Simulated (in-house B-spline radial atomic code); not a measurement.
# Db¹⁰⁺: excited configurations

How much energy does it take to promote electrons of Db¹⁰⁺ to other shells? Each configuration is solved by itself and compared with the reference.

The numbers are computed with in-house B-spline radial atomic code version 1 (Dirac-Hartree-Fock, average of configuration, Fermi nucleus, basis-set limit), except any that are marked as measured or tabulated.

**1. What is computed**

* element: dubnium (Z = 105)
* charge: +10
* electrons: 95
* configuration: [Rn] 5f9
* Hamiltonian: Dirac-Coulomb
* nucleus: Fermi, rms radius 5.960 fm

The outer shells:

[Rn] 5f9
```
[Rn] core
5f [↑↓][↑↓][↑ ][↑ ][↑ ][↑ ][↑ ]
```

The boxes draw the filling by Hund's rule, which heavy ions in jj coupling don't follow; these runs average over all states of the configuration.

Settings of the run:

```ini
Z = 105
electrons = 95.0
configuration = [Rn] 5f9
hamiltonian = dirac
method = hf
spin_polarised = False
nucleus = fermi
rms_radius = 5.959947587995139
mass_number = 268
atomic_mass = 268.125669
speed_of_light = 137.035999084
```

The reference is known from an earlier run: -39670.305819 hartree in all. Up to eight levels, counted from the top:

| orbital | occupation | energy (eV) | <r> (bohr) |
| --- | --- | --- | --- |
| 5p3/2 | 4 | -535.68 | 0.6062 |
| 5d3/2 | 4 | -390.52 | 0.6499 |
| 5d5/2 | 6 | -369.33 | 0.6741 |
| 6s1/2 | 2 | -254.20 | 1.046 |
| 6p1/2 | 2 | -216.39 | 1.105 |
| 5f5/2 | 3.85714 | -203.30 | 0.7926 |
| 5f7/2 | 5.14286 | -199.26 | 0.8074 |
| 6p3/2 | 4 | -182.61 | 1.265 |

**2. Run with [Xe] 4f14 5d9 5f10 6s2 6p6**

Changes to the settings of step 1:

```diff
@@ -2,3 +2,3 @@
 electrons = 95.0
-configuration = [Rn] 5f9
+configuration = [Xe] 4f14 5d9 5f10 6s2 6p6
 hamiltonian = dirac
```

Results of the run (chosen fields of its result record, rounded):

```text
status: converged
iterations: 10
energy [hartree]: {"total": -39663.8825027, "kinetic": 53017.3103091, "nuclear": -105918.156058, "coulomb": 13823.1762944, "exact_exchange": -586.21304847}
breit [hartree]: {"gaunt": 68.87989, "retardation": -7.106369, "frequency_dependence": -1.901684}
qed [hartree]: {"self_energy": 62.11504, "uehling": -19.47467, "wichmann_kroll": 1.179211}
recoil [hartree]: 0.04231054
total_with_corrections [hartree]: -39560.1487814
orbitals [hartree, bohr; first row names the columns]:
  - ["name", "occ", "eps", "<r>"]
  - ["1s1/2", 2.0, -5961.6136, 0.01106]
  - ["2s1/2", 2.0, -1188.1314, 0.04546]
  - ["2p1/2", 2.0, -1151.1345, 0.035982]
  - ["2p3/2", 4.0, -872.67626, 0.048119]
  - ["3s1/2", 2.0, -320.92687, 0.11939]
  - ["3p1/2", 2.0, -303.78975, 0.1112]
  - ["3p3/2", 4.0, -236.92274, 0.13277]
  - ["3d3/2", 4.0, -210.68145, 0.11376]
  - ["3d5/2", 6.0, -198.4537, 0.11984]
  - ["4s1/2", 2.0, -94.840805, 0.2568]
  - ["4p1/2", 2.0, -86.71091, 0.25322]
  - ["4p3/2", 4.0, -67.956657, 0.29249]
  - ["4d3/2", 4.0, -55.291259, 0.28548]
  - ["4d5/2", 6.0, -52.052195, 0.29658]
  - ["5s1/2", 2.0, -28.419073, 0.51649]
  - ["5p1/2", 2.0, -24.840774, 0.52878]
  - ["5p3/2", 4.0, -19.726967, 0.6055]
  - ["4f5/2", 6.0, -35.413385, 0.27728]
  - ["4f7/2", 8.0, -34.499906, 0.28249]
  - ["5d3/2", 3.6, -14.445106, 0.64852]
  - ["5d5/2", 5.4, -13.665169, 0.67253]
  - ["5f5/2", 4.2857, -7.5036443, 0.79019]
  - ["5f7/2", 5.7143, -7.3527791, 0.80483]
  - ["6s1/2", 2.0, -9.3683804, 1.0437]
  - ["6p1/2", 2.0, -7.9757882, 1.1027]
  - ["6p3/2", 4.0, -6.7276723, 1.2627]
sum_r [bohr^k]: {"-1": 1009.209, "1": 39.38682, "2": 30.15724}
energy_minus_base [hartree]: 6.42331651
energy_minus_base_with_corrections [hartree]: 6.40731653
```

It took 1.2 s on 1 thread, shared host.

energy_minus_base is the energy less that of the reference run.

**3. Run with [Xe] 4f14 5d9 5f9 6s2 6p6 8s1**

Changes to the settings of step 2:

```diff
@@ -2,3 +2,3 @@
 electrons = 95.0
-configuration = [Xe] 4f14 5d9 5f10 6s2 6p6
+configuration = [Xe] 4f14 5d9 5f9 6s2 6p6 8s1
 hamiltonian = dirac
```

Result record:

```text
status: converged
iterations: 10
energy [hartree]: {"total": -39659.2396262, "kinetic": 53014.8490512, "nuclear": -105851.229005, "coulomb": 13761.9139272, "exact_exchange": -584.773599781}
breit [hartree]: {"gaunt": 68.88894, "retardation": -7.10762, "frequency_dependence": -1.902094}
qed [hartree]: {"self_energy": 62.12126, "uehling": -19.4764, "wichmann_kroll": 1.179311}
recoil [hartree]: 0.04231448
total_with_corrections [hartree]: -39555.4939171
orbitals [hartree, bohr; first row names the columns]:
  - ["name", "occ", "eps", "<r>"]
  - ["1s1/2", 2.0, -5962.2703, 0.01106]
  - ["2s1/2", 2.0, -1188.8145, 0.04546]
  - ["2p1/2", 2.0, -1151.8109, 0.035982]
  - ["2p3/2", 4.0, -873.36055, 0.04812]
  - ["3s1/2", 2.0, -321.63166, 0.11939]
  - ["3p1/2", 2.0, -304.4919, 0.1112]
  - ["3p3/2", 4.0, -237.62537, 0.13277]
  - ["3d3/2", 4.0, -211.38162, 0.11375]
  - ["3d5/2", 6.0, -199.15484, 0.11983]
  - ["4s1/2", 2.0, -95.53117, 0.25676]
  - ["4p1/2", 2.0, -87.399765, 0.25319]
  - ["4p3/2", 4.0, -68.640091, 0.29244]
  - ["4d3/2", 4.0, -55.97399, 0.28542]
  - ["4d5/2", 6.0, -52.73374, 0.2965]
  - ["5s1/2", 2.0, -29.066536, 0.51573]
  - ["5p1/2", 2.0, -25.478495, 0.52786]
  - ["5p3/2", 4.0, -20.340866, 0.60385]
  - ["4f5/2", 6.0, -36.094838, 0.27719]
  - ["4f7/2", 8.0, -35.180938, 0.28239]
  - ["5d3/2", 3.6, -15.030648, 0.64557]
  - ["5d5/2", 5.4, -14.243481, 0.66909]
  - ["5f5/2", 3.8571, -8.0657614, 0.77876]
  - ["5f7/2", 5.1429, -7.9109369, 0.79252]
  - ["6s1/2", 2.0, -9.8388802, 1.031]
  - ["6p1/2", 2.0, -8.4163038, 1.0871]
  - ["6p3/2", 4.0, -7.1152597, 1.2401]
  - ["8s1/2", 1.0, -2.6786681, 3.1395]
sum_r [bohr^k]: {"-1": 1008.572, "1": 41.43163, "2": 39.64226}
energy_minus_base [hartree]: 11.066193
energy_minus_base_with_corrections [hartree]: 11.0621808
```

Run time: 1.4 s. Hardware: 1 thread, shared host.

Radial density 4πr²n(r) and radial functions P(r) = rR(r):

| r (bohr) | 4πr²n | 5d5/2 | 5f7/2 | 8s1/2 |
| --- | --- | --- | --- | --- |
| 0.00155 | 77.32 | 0.0001 | 0.0000 | 0.0541 |
| 0.00248 | 117.1 | 0.0004 | 0.0000 | 0.0634 |
| 0.00395 | 157.3 | 0.0015 | 0.0000 | 0.0663 |
| 0.00630 | 178.5 | 0.0053 | 0.0001 | 0.0549 |
| 0.0100 | 166.5 | 0.0179 | 0.0003 | 0.0196 |
| 0.0160 | 153.2 | 0.0571 | 0.0018 | -0.0412 |
| 0.0255 | 191.0 | 0.1594 | 0.0090 | -0.0933 |
| 0.0407 | 202.7 | 0.3656 | 0.0396 | -0.0595 |
| 0.0649 | 173.6 | 0.5891 | 0.1437 | 0.0823 |
| 0.103 | 209.3 | 0.4201 | 0.3882 | 0.1098 |
| 0.165 | 140.2 | -0.4441 | 0.6816 | -0.1348 |
| 0.263 | 153.1 | -0.7536 | 0.4806 | -0.0590 |
| 0.420 | 63.95 | 0.6539 | -0.5271 | 0.2508 |
| 0.669 | 48.99 | 1.4295 | -1.2575 | -0.2227 |
| 1.07 | 19.73 | 0.5768 | -0.8312 | -0.0922 |
| 1.70 | 3.074 | 0.0590 | -0.1997 | 0.4756 |
| 2.71 | 0.3300 | 0.0010 | -0.0112 | -0.5537 |
| 4.32 | 0.1867 | 0.0000 | -0.0001 | -0.4321 |
| 6.89 | 0.0002893 | 0.0000 | 0.0000 | -0.0170 |
| 11.0 | 6.535e-10 | 0.0000 | 0.0000 | 0.0000 |

Clear maxima of the radial density (full grid of the record): 0.0063, 0.032, 0.10, 0.21, 3.4 bohr.

**4. [Xe] 4f13 5d10 5f9 6s2 6p6 10p1**

Changes to the settings of step 3:

```diff
@@ -2,3 +2,3 @@
 electrons = 95.0
-configuration = [Xe] 4f14 5d9 5f9 6s2 6p6 8s1
+configuration = [Xe] 4f13 5d10 5f9 6s2 6p6 10p1
 hamiltonian = dirac
```

Result record:

```text
status: converged
iterations: 10
energy [hartree]: {"total": -39637.3211842, "kinetic": 52997.3282202, "nuclear": -105734.244664, "coulomb": 13682.0088325, "exact_exchange": -582.413573382}
breit [hartree]: {"gaunt": 68.90134, "retardation": -7.111899, "frequency_dependence": -1.903596}
qed [hartree]: {"self_energy": 62.12896, "uehling": -19.4775, "wichmann_kroll": 1.179383}
recoil [hartree]: 0.04231655
total_with_corrections [hartree]: -39533.562172
orbitals [hartree, bohr; first row names the columns]:
  - ["name", "occ", "eps", "<r>"]
  - ["1s1/2", 2.0, -5963.403, 0.01106]
  - ["2s1/2", 2.0, -1190.0373, 0.045462]
  - ["2p1/2", 2.0, -1153.0099, 0.035984]
  - ["2p3/2", 4.0, -874.59445, 0.048123]
  - ["3s1/2", 2.0, -322.97578, 0.11939]
  - ["3p1/2", 2.0, -305.82734, 0.11119]
  - ["3p3/2", 4.0, -238.95435, 0.13274]
  - ["3d3/2", 4.0, -212.70329, 0.11373]
  - ["3d5/2", 6.0, -200.47916, 0.11979]
  - ["4s1/2", 2.0, -96.58695, 0.25623]
  - ["4p1/2", 2.0, -88.455919, 0.25259]
  - ["4p3/2", 4.0, -69.57456, 0.29153]
  - ["4d3/2", 4.0, -56.910699, 0.28399]
  - ["4d5/2", 6.0, -53.640624, 0.29491]
  - ["5s1/2", 2.0, -29.570705, 0.51315]
  - ["5p1/2", 2.0, -25.98704, 0.52485]
  - ["5p3/2", 4.0, -20.769915, 0.60004]
  - ["4f5/2", 5.5714, -37.135843, 0.275]
  - ["4f7/2", 7.4286, -36.209952, 0.28008]
  - ["5d3/2", 4.0, -15.384746, 0.64052]
  - ["5d5/2", 6.0, -14.57863, 0.66396]
  - ["5f5/2", 3.8571, -8.3730747, 0.76815]
  - ["5f7/2", 5.1429, -8.2127721, 0.78186]
  - ["6s1/2", 2.0, -10.058234, 1.0263]
  - ["6p1/2", 2.0, -8.6311055, 1.081]
  - ["6p3/2", 4.0, -7.3160423, 1.2334]
  - ["10p1/2", 0.33333, -1.2387156, 6.6189]
  - ["10p3/2", 0.66667, -1.1739076, 6.9873]
sum_r [bohr^k]: {"-1": 1007.458, "1": 45.2639, "2": 81.09648}
energy_minus_base [hartree]: 32.984635
energy_minus_base_with_corrections [hartree]: 32.9939259
```

It took 1.5 s on 1 thread, shared host.

**5. Run with [Xe] 4f14 5d9 5f9 6s2 6p6 10f1**

Changes to the settings of step 4:

```diff
@@ -2,3 +2,3 @@
 electrons = 95.0
-configuration = [Xe] 4f13 5d10 5f9 6s2 6p6 10p1
+configuration = [Xe] 4f14 5d9 5f9 6s2 6p6 10f1
 hamiltonian = dirac
```

Result record:

```text
status: converged
iterations: 10
energy [hartree]: {"total": -39657.4268089, "kinetic": 53012.3202755, "nuclear": -105825.977091, "coulomb": 13740.9608227, "exact_exchange": -584.73081568}
breit [hartree]: {"gaunt": 68.88691, "retardation": -7.107378, "frequency_dependence": -1.90218}
qed [hartree]: {"self_energy": 62.1186, "uehling": -19.47549, "wichmann_kroll": 1.179261}
recoil [hartree]: 0.04231275
total_with_corrections [hartree]: -39553.6847781
orbitals [hartree, bohr; first row names the columns]:
  - ["name", "occ", "eps", "<r>"]
  - ["1s1/2", 2.0, -5962.5024, 0.01106]
  - ["2s1/2", 2.0, -1189.0421, 0.04546]
  - ["2p1/2", 2.0, -1152.04, 0.035982]
  - ["2p3/2", 4.0, -873.5886, 0.04812]
  - ["3s1/2", 2.0, -321.85637, 0.11939]
  - ["3p1/2", 2.0, -304.7176, 0.1112]
  - ["3p3/2", 4.0, -237.85074, 0.13277]
  - ["3d3/2", 4.0, -211.60742, 0.11375]
  - ["3d5/2", 6.0, -199.38052, 0.11983]
  - ["4s1/2", 2.0, -95.754313, 0.25676]
  - ["4p1/2", 2.0, -87.623974, 0.25319]
  - ["4p3/2", 4.0, -68.863966, 0.29244]
  - ["4d3/2", 4.0, -56.198136, 0.28542]
  - ["4d5/2", 6.0, -52.957792, 0.2965]
  - ["5s1/2", 2.0, -29.286563, 0.51574]
  - ["5p1/2", 2.0, -25.700041, 0.52783]
  - ["5p3/2", 4.0, -20.561415, 0.60377]
  - ["4f5/2", 6.0, -36.319143, 0.27719]
  - ["4f7/2", 8.0, -35.405217, 0.28239]
  - ["5d3/2", 3.6, -15.251034, 0.64544]
  - ["5d5/2", 5.4, -14.463519, 0.66894]
  - ["5f5/2", 3.8571, -8.2844695, 0.77822]
  - ["5f7/2", 5.1429, -8.1294473, 0.79193]
  - ["6s1/2", 2.0, -10.049101, 1.0309]
  - ["6p1/2", 2.0, -8.6281052, 1.0861]
  - ["6p3/2", 4.0, -7.323299, 1.2382]
  - ["10f5/2", 0.42857, -0.86716839, 9.0123]
  - ["10f7/2", 0.57143, -0.86409058, 9.0473]
sum_r [bohr^k]: {"-1": 1008.331, "1": 47.30791, "2": 120.0891}
energy_minus_base [hartree]: 12.8790103
energy_minus_base_with_corrections [hartree]: 12.8713198
```

Wall time 1.6 s (1 thread, shared host).

**6. Configuration [Xe] 4f14 5d10 5f9 6s2 6p5 9p1**

Changes to the settings of step 5:

```diff
@@ -2,3 +2,3 @@
 electrons = 95.0
-configuration = [Xe] 4f14 5d9 5f9 6s2 6p6 10f1
+configuration = [Xe] 4f14 5d10 5f9 6s2 6p5 9p1
 hamiltonian = dirac
```

Result record:

```text
status: converged
iterations: 10
energy [hartree]: {"total": -39664.8195417, "kinetic": 53017.4443113, "nuclear": -105879.42361, "coulomb": 13783.2908398, "exact_exchange": -586.131082876}
breit [hartree]: {"gaunt": 68.88794, "retardation": -7.107865, "frequency_dependence": -1.901194}
qed [hartree]: {"self_energy": 62.11325, "uehling": -19.47414, "wichmann_kroll": 1.179171}
recoil [hartree]: 0.0423025
total_with_corrections [hartree]: -39561.0800765
orbitals [hartree, bohr; first row names the columns]:
  - ["name", "occ", "eps", "<r>"]
  - ["1s1/2", 2.0, -5961.9715, 0.01106]
  - ["2s1/2", 2.0, -1188.4903, 0.04546]
  - ["2p1/2", 2.0, -1151.4889, 0.035982]
  - ["2p3/2", 4.0, -873.03745, 0.04812]
  - ["3s1/2", 2.0, -321.33266, 0.1194]
  - ["3p1/2", 2.0, -304.19022, 0.11121]
  - ["3p3/2", 4.0, -237.33037, 0.13278]
  - ["3d3/2", 4.0, -211.0839, 0.11376]
  - ["3d5/2", 6.0, -198.85884, 0.11984]
  - ["4s1/2", 2.0, -95.260844, 0.2568]
  - ["4p1/2", 2.0, -87.131045, 0.25323]
  - ["4p3/2", 4.0, -68.375868, 0.29252]
  - ["4d3/2", 4.0, -55.717852, 0.2852]
  - ["4d5/2", 6.0, -52.479098, 0.29626]
  - ["5s1/2", 2.0, -28.880689, 0.51696]
  - ["5p1/2", 2.0, -25.315886, 0.5298]
  - ["5p3/2", 4.0, -20.21502, 0.60677]
  - ["4f5/2", 6.0, -35.831488, 0.27735]
  - ["4f7/2", 8.0, -34.91825, 0.28256]
  - ["5d3/2", 4.0, -14.879335, 0.64867]
  - ["5d5/2", 6.0, -14.100576, 0.67282]
  - ["5f5/2", 3.8571, -7.9839941, 0.78723]
  - ["5f7/2", 5.1429, -7.8354676, 0.80153]
  - ["6s1/2", 2.0, -9.7604268, 1.0373]
  - ["6p1/2", 1.6667, -8.4004588, 1.0947]
  - ["6p3/2", 3.3333, -7.1348687, 1.2488]
  - ["9p1/2", 0.33333, -1.6822642, 4.8705]
  - ["9p3/2", 0.66667, -1.5800419, 5.1885]
sum_r [bohr^k]: {"-1": 1008.84, "1": 43.0322, "2": 56.73134}
energy_minus_base [hartree]: 5.48627758
energy_minus_base_with_corrections [hartree]: 5.47602145
```

It took 1.4 s on 1 thread, shared host.

**7. Configuration [Xe] 4f13 5d10 5f9 6s2 6p6 8g1**

Changes to the settings of step 6:

```diff
@@ -2,3 +2,3 @@
 electrons = 95.0
-configuration = [Xe] 4f14 5d10 5f9 6s2 6p5 9p1
+configuration = [Xe] 4f13 5d10 5f9 6s2 6p6 8g1
 hamiltonian = dirac
```

Result record:

```text
status: converged
iterations: 10
energy [hartree]: {"total": -39637.2048763, "kinetic": 52997.0643111, "nuclear": -105736.707766, "coulomb": 13684.8615588, "exact_exchange": -582.422980257}
breit [hartree]: {"gaunt": 68.89988, "retardation": -7.111684, "frequency_dependence": -1.903536}
qed [hartree]: {"self_energy": 62.12872, "uehling": -19.47745, "wichmann_kroll": 1.17938}
recoil [hartree]: 0.04231656
total_with_corrections [hartree]: -39533.4472589
orbitals [hartree, bohr; first row names the columns]:
  - ["name", "occ", "eps", "<r>"]
  - ["1s1/2", 2.0, -5963.3787, 0.01106]
  - ["2s1/2", 2.0, -1190.0109, 0.045462]
  - ["2p1/2", 2.0, -1152.984, 0.035984]
  - ["2p3/2", 4.0, -874.56788, 0.048123]
  - ["3s1/2", 2.0, -322.9468, 0.11938]
  - ["3p1/2", 2.0, -305.79857, 0.11119]
  - ["3p3/2", 4.0, -238.92496, 0.13274]
  - ["3d3/2", 4.0, -212.67453, 0.11373]
  - ["3d5/2", 6.0, -200.45021, 0.11979]
  - ["4s1/2", 2.0, -96.554622, 0.25622]
  - ["4p1/2", 2.0, -88.423683, 0.25259]
  - ["4p3/2", 4.0, -69.541742, 0.29153]
  - ["4d3/2", 4.0, -56.878273, 0.28398]
  - ["4d5/2", 6.0, -53.608046, 0.29491]
  - ["5s1/2", 2.0, -29.53664, 0.51317]
  - ["5p1/2", 2.0, -25.953208, 0.52488]
  - ["5p3/2", 4.0, -20.736754, 0.6001]
  - ["4f5/2", 5.5714, -37.103784, 0.27499]
  - ["4f7/2", 7.4286, -36.177815, 0.28008]
  - ["5d3/2", 4.0, -15.35259, 0.64062]
  - ["5d5/2", 6.0, -14.546753, 0.66408]
  - ["5f5/2", 3.8571, -8.3433002, 0.76853]
  - ["5f7/2", 5.1429, -8.1831713, 0.78227]
  - ["6s1/2", 2.0, -10.030693, 1.0269]
  - ["6p1/2", 2.0, -8.6047714, 1.0817]
  - ["6p3/2", 4.0, -7.2920285, 1.2343]
  - ["8g7/2", 0.44444, -1.0799391, 6.5982]
  - ["8g9/2", 0.55556, -1.0790553, 6.6058]
sum_r [bohr^k]: {"-1": 1007.481, "1": 45.01294, "2": 78.94874}
energy_minus_base [hartree]: 33.1009429
energy_minus_base_with_corrections [hartree]: 33.1088391
```

Run time: 1.6 s. Hardware: 1 thread, shared host.

**8. Energies above the reference**

| net move | configuration | energy above the reference (eV) | with Breit, QED, recoil (eV) | largest <r> (bohr) |
| --- | --- | --- | --- | --- |
| 6p → 9p | [Xe] 4f14 5d10 5f9 6s2 6p5 9p1 | 149.29 | 149.01 | 5.19 |
| 5d → 5f | [Xe] 4f14 5d9 5f10 6s2 6p6 | 174.79 | 174.35 | 1.26 |
| 5d → 8s | [Xe] 4f14 5d9 5f9 6s2 6p6 8s1 | 301.13 | 301.02 | 3.14 |
| 5d → 10f | [Xe] 4f14 5d9 5f9 6s2 6p6 10f1 | 350.46 | 350.25 | 9.05 |
| 4f → 10p | [Xe] 4f13 5d10 5f9 6s2 6p6 10p1 | 897.56 | 897.81 | 6.99 |
| 4f → 8g | [Xe] 4f13 5d10 5f9 6s2 6p6 8g1 | 900.72 | 900.94 | 6.61 |

Quantum defects of the promoted electron, δ = n − ζ/√(−2ε) with ζ = 11 and ε its orbital energy in hartree:

| promotion | δ |
| --- | --- |
| 6p → 9p | 2.878 |
| 5d → 8s | 3.248 |
| 5d → 10f | 1.639 |
| 4f → 10p | 2.886 |
| 4f → 8g | 0.514 |

What this shows: The energies run from 149.29 eV (6p → 9p) to 900.72 eV (4f → 8g). 4 of them lie more than 2 % above the ionisation threshold that Koopmans' theorem gives (182.61 eV), where such states can decay by emitting an electron. Two partly filled shells share a symmetry and can mix in the average, which may lower the energy, for: 6p → 9p; 5d → 10f; 4f → 10p; 4f → 8g. These are averages over configurations, without correlation, not spectroscopic levels.
